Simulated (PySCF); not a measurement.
# hydrogen (H₂): NMR shifts at several levels of theory

How much do the NMR shifts of hydrogen (H₂) (`[H][H]`) depend on the level of theory, and what does each level cost?

Programs: PySCF 2.14.0, with density-fitted response routines of our own. Each step states its level of theory. These are calculated values for one molecule in the gas phase, unless marked as measured. Atoms are numbered from 0 throughout.

**What is known from experiment.**

H₂ is two protons held by a single σ bond made of one electron pair, and its light nuclei make zero-point motion and isotopic mass matter in almost every measured energy. Coulomb explosion imaging of a supersonic jet gives an equilibrium distance of 1.34 a.u., from a Morse fit to the measured potential [9]. This is unusually short against the accepted value of about 1.4 a.u. and is a poor test of a calculated bond length.

The strength of the bond has been measured very precisely in D₂. Laser spectroscopy of a supersonic beam gives an adiabatic ionization energy of 124745.39374 ± 0.00003 cm⁻¹ between rovibrational ground levels, and a thermochemical cycle then gives D₀ = 36748.36228 ± 0.00003 cm⁻¹ for the centroid of the N = 0 level [5]. The static well depth of D₂ is greater than D₀ by the zero-point energy, roughly 0.19 eV. The static adiabatic ionization energy lies above the measured one by roughly 0.09 eV, because the ion is more weakly bound and has less zero-point energy.

Rotation of H₂ appears in the Raman spectrum of para-enriched gas at about 3 bar and room temperature, with lines at 355 (J = 0→2), 586 (1→3), 812 (2→4) and 1032 cm⁻¹ (3→5) [6]. High in the ground-state well, the v = 11 levels of H₂ with J = 1, 3, 4 and 5 lie at 32937.7554 ± 0.0016, 33186.4791 ± 0.0016, 33380.1025 ± 0.0033 and 33615.5371 ± 0.0018 cm⁻¹ above v = 0, J = 0; they were extracted from two-photon EF–X transitions using known EF level energies [7]. They test the anharmonic part of the potential, not a harmonic frequency.

Electronic excitation weakens the bond. In VUV absorption of D₂, the B state has its v = 0 and v = 1 levels (J = 0) at 90633.47 and 91575.79 cm⁻¹ above the ground level, each ± 0.03 cm⁻¹ [4], a much smaller vibrational spacing than in the ground state. The C ¹Πᵤ⁻ level with v = 0, J = 1 lies at 99424.672 ± 0.006 cm⁻¹, an earlier laser value quoted in [4]. The Q(1) line of the D–X (0,0) band of D₂ is at 113162.66 ± 0.06 cm⁻¹ [8].

Electron energy loss shows broader envelopes. Fits averaged over beam energies of 14–25 keV put the main excitation peak at 12.67 ± 0.02 eV in H₂ and 12.80 ± 0.04 eV in D₂, for gas at about 30 K [2]. A fit with three excitation peaks at 18.6 keV, on gas with 96 % D₂, gives 11.793 ± 0.020, 12.730 ± 0.005 and 14.875 ± 0.011 eV [3]. The two D₂ values near 12.8 eV are not the same quantity: the first is the only excitation peak in its fit, the second is one of three.

The closed shell interacts only weakly with rare gases. At room temperature, the second virial coefficient of the deuteron shielding of dilute D₂, after subtraction of an estimated bulk susceptibility term, is −0.55 ± 0.20 in He, 0.27 ± 0.09 in Ne and −3.78 ± 0.62 ppm mL/mol in Ar [1]. The Ne value is a small difference of two large terms and is opposite in sign to the calculated −0.38 ppm mL/mol, so its sign is not secure.

Sources

[1] "Weak intermolecular interactions in gas-phase NMR" (2011, arXiv:1107.5261)
[2] "Electron scattering on hydrogen and deuterium molecules at 14-25 keV by the "Troitsk nu-mass" experiment" (2016, arXiv:1603.04243)
[3] "Precision measurement of the electron energy-loss function in tritium and deuterium gas for the KATRIN experiment" (2021, arXiv:2105.06930)
[4] "VUV Fourier-transform absorption study of the Lyman and Werner bands in D2" (2012, arXiv:1204.3024)
[5] "Improved Ionization and Dissociation Energies of the Deuterium Molecule" (2022, arXiv:2202.00532)
[6] "Reconversion of Parahydrogen Gas in Surfactant-Coated Glass NMR Tubes" (2023, doi:10.3390/molecules28052329)
[7] "Precision measurements and test of molecular theory in highly excited vibrational states of H2 (v = 11)" (2016, doi:10.1007/s00340-016-6570-1)
[8] "VUV Spectroscopic Study of the D^1\Pi State of Molecular Deuterium" (2013, arXiv:1301.0415)
[9] "Determination of the He-He, Ne-Ne, Ar-Ar, and H$_{2}$ interaction potential by wave function imaging" (2018, arXiv:1802.02787)

The runs below aren't set against these values.

### 1 The starting structure

2 atoms, charge 0, multiplicity 1; geometry from: PBE0-D3(BJ)/def2-SVP.

Bonds of the start (Å): H0–H1 0.76.

### 2 Nuclear shieldings: PBE0/6-31G*

The job: settings as JSON, then the geometry in Å.

```
{"job": {"kind": "nmr", "xc": "PBE0", "basis": "6-31G*", "pop": true}, "charge": 0, "multiplicity": 1}
H      0.389025    -0.028147     0.001506
H     -0.371535    -0.000663    -0.013626
```

With the program's defaults for keys left out, this is: GIAO PBE0/6-31G* NMR shielding, non-relativistic, gas phase.

Run with:

```sh
> OMP_NUM_THREADS=1 python probes_run.py task.json out
```

One launch serves the whole session: the jobs run in the order shown.

What it wrote:

```text
coarse grid: 1240 points
cycle   1  E = -1.1629302563  dE = -2.344e-01  |g| = 1.384e-02  |ddm| = 6.213e-01
cycle   2  E = -1.1630123802  dE = -8.212e-05  |g| = 1.379e-03  |ddm| = 1.669e-02
cycle   3  E = -1.1630132027  dE = -8.225e-07  |g| = 3.687e-07  |ddm| = 1.508e-03
final grid: 10744 points
cycle   4  E = -1.1637063041  dE = -2.792e-07  |g| = 8.014e-05  |ddm| = 9.714e-04
cycle   5  E = -1.1637063069  dE = -2.750e-09  |g| = 7.955e-06  |ddm| = 9.641e-05
cycle   6  E = -1.1637063069  dE = -2.736e-11  |g| = 1.201e-11  |ddm| = 8.705e-06
converged SCF energy = -1.1637063069

GIAO shielding tensors (ppm)
atom      isotropic    diamagn.    paramagn.     s11        s22        s33       span
  0 H       26.940      26.940       0.000     26.766     26.766     27.288      0.523
  1 H       26.940      26.940       0.000     26.766     26.766     27.288      0.523
```

It took 0.31 s on 1 thread of Arm Neoverse N1, shared host.

Shifts follow as δ = σ(reference) − σ, with reference shieldings (ppm) from runs at the same level and on the same kind of geometry: ¹H TMS 31.96. The references are single molecules in the gas phase. Atoms listed in one row are averaged.

| atoms | environment | σ (ppm) | δ (ppm) |
| --- | --- | --- | --- |
| H0, H1 | hydrogen | 26.94 | 5.02 |

The run also stored atomic charges by several schemes (e):

| atoms | Mulliken | IAO | Hirshfeld | ESP fit |
| --- | --- | --- | --- | --- |
| H0, H1 | 0.00 | 0.00 | 0.00 | 0.00 |

### 3 Shielding tensors: PBE0/6-311+G(2d,p)

The job: settings as JSON, then the geometry in Å.

```
{"job": {"kind": "nmr", "xc": "PBE0", "basis": "6-311+G(2d,p)", "pop": true}, "charge": 0, "multiplicity": 1}
H      0.389025    -0.028147     0.001506
H     -0.371535    -0.000663    -0.013626
```

With the program's defaults for keys left out, this is: GIAO PBE0/6-311+G(2d,p) NMR shielding, non-relativistic, gas phase.

What it wrote:

```text
coarse grid: 1240 points
cycle   1  E = -1.1669817723  dE = -2.326e-01  |g| = 2.228e-02  |ddm| = 4.708e-01
cycle   2  E = -1.1671627388  dE = -1.810e-04  |g| = 3.168e-03  |ddm| = 1.845e-02
cycle   3  E = -1.1671670372  dE = -4.298e-06  |g| = 8.977e-05  |ddm| = 2.676e-03
final grid: 10744 points
cycle   4  E = -1.1680342087  dE = -1.722e-06  |g| = 2.664e-04  |ddm| = 1.542e-03
cycle   5  E = -1.1680342350  dE = -2.625e-08  |g| = 3.786e-05  |ddm| = 2.308e-04
cycle   6  E = -1.1680342356  dE = -5.886e-10  |g| = 1.312e-06  |ddm| = 3.037e-05
converged SCF energy = -1.1680342356

GIAO shielding tensors (ppm)
atom      isotropic    diamagn.    paramagn.     s11        s22        s33       span
  0 H       26.413      26.607      -0.194     25.920     25.920     27.400      1.480
  1 H       26.413      26.607      -0.194     25.920     25.920     27.400      1.480
```

It took 0.4 s on 1 thread of Arm Neoverse N1, shared host.

In short: δ H0 5.10 ppm (means over like atoms).

### 4 Shielding tensors: PBE0/def2-SVP

The job: settings as JSON, then the geometry in Å.

```
{"job": {"kind": "nmr", "xc": "PBE0", "basis": "def2-SVP", "pop": true}, "charge": 0, "multiplicity": 1}
H      0.389025    -0.028147     0.001506
H     -0.371535    -0.000663    -0.013626
```

Level: GIAO PBE0/def2-SVP NMR shielding, non-relativistic, gas phase.

What it wrote:

```text
coarse grid: 1240 points
cycle   1  E = -1.1625531513  dE = -2.302e-01  |g| = 1.973e-02  |ddm| = 7.115e-01
cycle   2  E = -1.1627411503  dE = -1.880e-04  |g| = 2.766e-03  |ddm| = 2.828e-02
cycle   3  E = -1.1627445941  dE = -3.444e-06  |g| = 2.501e-05  |ddm| = 3.138e-03
final grid: 10744 points
cycle   4  E = -1.1637991968  dE = -2.357e-06  |g| = 2.116e-04  |ddm| = 1.426e-03
cycle   5  E = -1.1637992221  dE = -2.527e-08  |g| = 3.222e-05  |ddm| = 3.637e-04
cycle   6  E = -1.1637992225  dE = -4.098e-10  |g| = 1.054e-06  |ddm| = 3.179e-05
converged SCF energy = -1.1637992225

GIAO shielding tensors (ppm)
atom      isotropic    diamagn.    paramagn.     s11        s22        s33       span
  0 H       26.182      26.367      -0.185     25.658     25.658     27.230      1.573
  1 H       26.182      26.367      -0.185     25.658     25.658     27.230      1.573
```

Run time: 0.33 s. Hardware: 1 thread of Arm Neoverse N1, shared host.

In short: δ H0 5.16 ppm (means over like atoms).

### 5 NMR shieldings: PBE0/def2-TZVP

The job: settings as JSON, then the geometry in Å.

```
{"job": {"kind": "nmr", "xc": "PBE0", "basis": "def2-TZVP", "pop": true}, "charge": 0, "multiplicity": 1}
H      0.389025    -0.028147     0.001506
H     -0.371535    -0.000663    -0.013626
```

Method: GIAO PBE0/def2-TZVP NMR shielding, non-relativistic, gas phase.

What it wrote:

```text
coarse grid: 1240 points
cycle   1  E = -1.1670132332  dE = -2.327e-01  |g| = 2.252e-02  |ddm| = 4.713e-01
cycle   2  E = -1.1671969848  dE = -1.838e-04  |g| = 3.230e-03  |ddm| = 1.862e-02
cycle   3  E = -1.1672014032  dE = -4.418e-06  |g| = 8.874e-05  |ddm| = 2.731e-03
final grid: 10744 points
cycle   4  E = -1.1680809420  dE = -1.918e-06  |g| = 2.757e-04  |ddm| = 1.561e-03
cycle   5  E = -1.1680809706  dE = -2.862e-08  |g| = 4.020e-05  |ddm| = 2.453e-04
cycle   6  E = -1.1680809712  dE = -6.474e-10  |g| = 1.269e-06  |ddm| = 3.170e-05
converged SCF energy = -1.1680809712

GIAO shielding tensors (ppm)
atom      isotropic    diamagn.    paramagn.     s11        s22        s33       span
  0 H       26.397      26.600      -0.203     25.902     25.902     27.388      1.486
  1 H       26.397      26.600      -0.203     25.902     25.902     27.388      1.486
```

Wall time 0.41 s (1 thread of Arm Neoverse N1, shared host).

This run: δ H0 5.08 ppm (means over like atoms).

### 6 NMR shieldings: PBE0/cc-pVDZ

The job: settings as JSON, then the geometry in Å.

```
{"job": {"kind": "nmr", "xc": "PBE0", "basis": "cc-pVDZ", "pop": true}, "charge": 0, "multiplicity": 1}
H      0.389025    -0.028147     0.001506
H     -0.371535    -0.000663    -0.013626
```

With the program's defaults for keys left out, this is: GIAO PBE0/cc-pVDZ NMR shielding, non-relativistic, gas phase.

What it wrote:

```text
coarse grid: 1240 points
cycle   1  E = -1.1624329896  dE = -2.307e-01  |g| = 1.897e-02  |ddm| = 1.797e+00
cycle   2  E = -1.1626121953  dE = -1.792e-04  |g| = 2.631e-03  |ddm| = 9.485e-02
cycle   3  E = -1.1626153893  dE = -3.194e-06  |g| = 2.680e-05  |ddm| = 1.013e-02
final grid: 10744 points
cycle   4  E = -1.1636559672  dE = -2.051e-06  |g| = 1.996e-04  |ddm| = 3.004e-03
cycle   5  E = -1.1636559897  dE = -2.249e-08  |g| = 2.955e-05  |ddm| = 1.195e-03
cycle   6  E = -1.1636559900  dE = -3.564e-10  |g| = 1.016e-06  |ddm| = 9.689e-05
converged SCF energy = -1.1636559900

GIAO shielding tensors (ppm)
atom      isotropic    diamagn.    paramagn.     s11        s22        s33       span
  0 H       26.208      26.380      -0.172     25.690     25.690     27.245      1.554
  1 H       26.208      26.380      -0.172     25.690     25.690     27.245      1.554
```

It took 0.34 s on 1 thread of Arm Neoverse N1, shared host.

Key values: δ H0 5.08 ppm (means over like atoms).

### 7 NMR shieldings: PBE0/cc-pVTZ

The job: settings as JSON, then the geometry in Å.

```
{"job": {"kind": "nmr", "xc": "PBE0", "basis": "cc-pVTZ", "pop": true}, "charge": 0, "multiplicity": 1}
H      0.389025    -0.028147     0.001506
H     -0.371535    -0.000663    -0.013626
```

Method: GIAO PBE0/cc-pVTZ NMR shielding, non-relativistic, gas phase.

What it wrote:

```text
coarse grid: 1240 points
cycle   1  E = -1.1672225087  dE = -2.331e-01  |g| = 2.443e-02  |ddm| = 2.072e+00
cycle   2  E = -1.1674231915  dE = -2.007e-04  |g| = 3.605e-03  |ddm| = 1.460e-01
cycle   3  E = -1.1674283289  dE = -5.137e-06  |g| = 1.144e-04  |ddm| = 1.404e-02
final grid: 10744 points
cycle   4  E = -1.1683370516  dE = -4.631e-06  |g| = 3.798e-04  |ddm| = 7.350e-03
cycle   5  E = -1.1683371001  dE = -4.845e-08  |g| = 5.839e-05  |ddm| = 2.200e-03
cycle   6  E = -1.1683371011  dE = -1.047e-09  |g| = 4.096e-06  |ddm| = 2.158e-04
cycle   7  E = -1.1683371012  dE = -6.492e-12  |g| = 8.936e-08  |ddm| = 1.847e-05
converged SCF energy = -1.1683371012

GIAO shielding tensors (ppm)
atom      isotropic    diamagn.    paramagn.     s11        s22        s33       span
  0 H       26.310      26.552      -0.243     25.772     25.772     27.384      1.612
  1 H       26.310      26.552      -0.243     25.772     25.772     27.384      1.612
```

Wall time 0.55 s (1 thread of Arm Neoverse N1, shared host).

Key values: δ H0 4.98 ppm (means over like atoms).

### 8 Nuclear shieldings: PBE0/aug-cc-pVDZ

The job: settings as JSON, then the geometry in Å.

```
{"job": {"kind": "nmr", "xc": "PBE0", "basis": "aug-cc-pVDZ", "pop": true}, "charge": 0, "multiplicity": 1}
H      0.389025    -0.028147     0.001506
H     -0.371535    -0.000663    -0.013626
```

Level: GIAO PBE0/aug-cc-pVDZ NMR shielding, non-relativistic, gas phase.

What it wrote:

```text
coarse grid: 1240 points
cycle   1  E = -1.1627119179  dE = -2.296e-01  |g| = 1.897e-02  |ddm| = 1.766e+00
cycle   2  E = -1.1628818110  dE = -1.699e-04  |g| = 2.727e-03  |ddm| = 9.345e-02
cycle   3  E = -1.1628852495  dE = -3.438e-06  |g| = 4.454e-05  |ddm| = 9.639e-03
final grid: 10744 points
cycle   4  E = -1.1639229859  dE = -2.159e-06  |g| = 2.110e-04  |ddm| = 3.119e-03
cycle   5  E = -1.1639230110  dE = -2.512e-08  |g| = 3.394e-05  |ddm| = 1.190e-03
cycle   6  E = -1.1639230115  dE = -4.553e-10  |g| = 1.183e-06  |ddm| = 1.100e-04
converged SCF energy = -1.1639230115

GIAO shielding tensors (ppm)
atom      isotropic    diamagn.    paramagn.     s11        s22        s33       span
  0 H       26.210      26.370      -0.160     25.713     25.713     27.204      1.491
  1 H       26.210      26.370      -0.160     25.713     25.713     27.204      1.491
```

It took 0.44 s on 1 thread of Arm Neoverse N1, shared host.

In short: δ H0 5.19 ppm (means over like atoms).

### 9 Nuclear shieldings: PBE0/IGLO-III

The job: settings as JSON, then the geometry in Å.

```
{"job": {"kind": "nmr", "xc": "PBE0", "basis": "IGLO-III", "pop": true}, "charge": 0, "multiplicity": 1}
H      0.389025    -0.028147     0.001506
H     -0.371535    -0.000663    -0.013626
```

Level: GIAO PBE0/IGLO-III NMR shielding, non-relativistic, gas phase.

What it wrote:

```text
coarse grid: 1240 points
cycle   1  E = -1.1672790728  dE = -2.334e-01  |g| = 2.382e-02  |ddm| = 3.957e-01
cycle   2  E = -1.1674752193  dE = -1.961e-04  |g| = 3.523e-03  |ddm| = 1.580e-02
cycle   3  E = -1.1674801742  dE = -4.955e-06  |g| = 1.068e-04  |ddm| = 2.047e-03
final grid: 10744 points
cycle   4  E = -1.1686349353  dE = -3.891e-06  |g| = 3.415e-04  |ddm| = 1.780e-03
cycle   5  E = -1.1686349924  dE = -5.710e-08  |g| = 6.448e-05  |ddm| = 2.946e-04
cycle   6  E = -1.1686349937  dE = -1.316e-09  |g| = 2.783e-06  |ddm| = 3.368e-05
cycle   7  E = -1.1686349937  dE = -2.478e-12  |g| = 8.714e-08  |ddm| = 3.195e-06
converged SCF energy = -1.1686349937

GIAO shielding tensors (ppm)
atom      isotropic    diamagn.    paramagn.     s11        s22        s33       span
  0 H       26.353      26.585      -0.232     25.812     25.812     27.433      1.621
  1 H       26.353      26.585      -0.232     25.812     25.812     27.433      1.621
```

Wall time 0.46 s (1 thread of Arm Neoverse N1, shared host).

Key values: δ H0 5.02 ppm (means over like atoms).

### 10 Nuclear shieldings: PBE0/pcSseg-0

The job: settings as JSON, then the geometry in Å.

```
{"job": {"kind": "nmr", "xc": "PBE0", "basis": "pcSseg-0", "pop": true}, "charge": 0, "multiplicity": 1}
H      0.389025    -0.028147     0.001506
H     -0.371535    -0.000663    -0.013626
```

With the program's defaults for keys left out, this is: GIAO PBE0/pcSseg-0 NMR shielding, non-relativistic, gas phase.

What it wrote:

```text
coarse grid: 1240 points
cycle   1  E = -1.1573610248  dE = -2.291e-01  |g| = 1.264e-02  |ddm| = 6.480e-01
cycle   2  E = -1.1574372808  dE = -7.626e-05  |g| = 1.535e-03  |ddm| = 1.662e-02
cycle   3  E = -1.1574384212  dE = -1.140e-06  |g| = 2.616e-07  |ddm| = 1.794e-03
final grid: 10744 points
cycle   4  E = -1.1580450633  dE = -1.765e-07  |g| = 7.310e-05  |ddm| = 7.972e-04
cycle   5  E = -1.1580450658  dE = -2.551e-09  |g| = 8.790e-06  |ddm| = 9.586e-05
cycle   6  E = -1.1580450658  dE = -3.742e-11  |g| = 8.194e-12  |ddm| = 1.029e-05
converged SCF energy = -1.1580450658

GIAO shielding tensors (ppm)
atom      isotropic    diamagn.    paramagn.     s11        s22        s33       span
  0 H       26.608      26.608      -0.000     26.414     26.414     26.994      0.580
  1 H       26.608      26.608      -0.000     26.414     26.414     26.994      0.580
```

It took 0.3 s on 1 thread of Arm Neoverse N1, shared host.

This run: δ H0 6.22 ppm (means over like atoms).

### 11 NMR shieldings: PBE0/pcSseg-3

The job: settings as JSON, then the geometry in Å.

```
{"job": {"kind": "nmr", "xc": "PBE0", "basis": "pcSseg-3", "pop": true}, "charge": 0, "multiplicity": 1}
H      0.389025    -0.028147     0.001506
H     -0.371535    -0.000663    -0.013626
```

Method: GIAO PBE0/pcSseg-3 NMR shielding, non-relativistic, gas phase.

What it wrote:

```text
coarse grid: 1240 points
cycle   1  E = -1.1676631678  dE = -2.334e-01  |g| = 2.526e-02  |ddm| = 3.891e-01
cycle   2  E = -1.1678654990  dE = -2.023e-04  |g| = 3.673e-03  |ddm| = 1.942e-02
cycle   3  E = -1.1678707116  dE = -5.213e-06  |g| = 1.354e-04  |ddm| = 2.025e-03
final grid: 10744 points
cycle   4  E = -1.1688759214  dE = -1.508e-05  |g| = 7.297e-04  |ddm| = 2.961e-03
cycle   5  E = -1.1688759908  dE = -6.943e-08  |g| = 7.184e-05  |ddm| = 2.505e-04
cycle   6  E = -1.1688759921  dE = -1.265e-09  |g| = 8.764e-06  |ddm| = 4.223e-05
cycle   7  E = -1.1688759921  dE = -3.047e-11  |g| = 1.708e-07  |ddm| = 5.269e-06
converged SCF energy = -1.1688759921

GIAO shielding tensors (ppm)
atom      isotropic    diamagn.    paramagn.     s11        s22        s33       span
  0 H       26.272      26.555      -0.282     25.704     25.704     27.410      1.706
  1 H       26.272      26.555      -0.282     25.704     25.704     27.410      1.706
```

Wall time 1.1 s (1 thread of Arm Neoverse N1, shared host); peak memory 0.28 GiB.

This run: δ H0 4.90 ppm (means over like atoms).

### 12 Side by side: NMR shifts

Shifts (ppm), means over like atoms, with basis size and wall time:

| run | H0 | functions | time |
| --- | --- | --- | --- |
| PBE0/6-31G* | 5.02 | 4 | 0.31 s |
| PBE0/6-311+G(2d,p) | 5.10 | 12 | 0.4 s |
| PBE0/def2-SVP | 5.16 | 10 | 0.33 s |
| PBE0/def2-TZVP | 5.08 | 12 | 0.41 s |
| PBE0/cc-pVDZ | 5.08 | 10 | 0.34 s |
| PBE0/cc-pVTZ | 4.98 | 28 | 0.55 s |
| PBE0/aug-cc-pVDZ | 5.19 | 18 | 0.44 s |
| PBE0/IGLO-III | 5.02 | 20 | 0.46 s |
| PBE0/pcSseg-0 | 6.22 | 4 | 0.3 s |
| PBE0/pcSseg-3 | 4.90 | 66 | 1.1 s |

### 13 What came out

```
                                                            quantity             value
¹H shifts against TMS (PBE0/6-31G*, means over atoms taken as alike)          5.02 ppm
                                            range of the shift of H0  4.90 to 6.22 ppm
```

What this shows: Single values in the summary come from the first run of each kind that ended normally (PBE0/6-31G*), which need not be the best level. The shift of H0 (with its like atoms) runs from 4.90 (PBE0/pcSseg-3) to 6.22 ppm (PBE0/pcSseg-0). Most of that comes from the computed reference, not from the atom's own shielding.
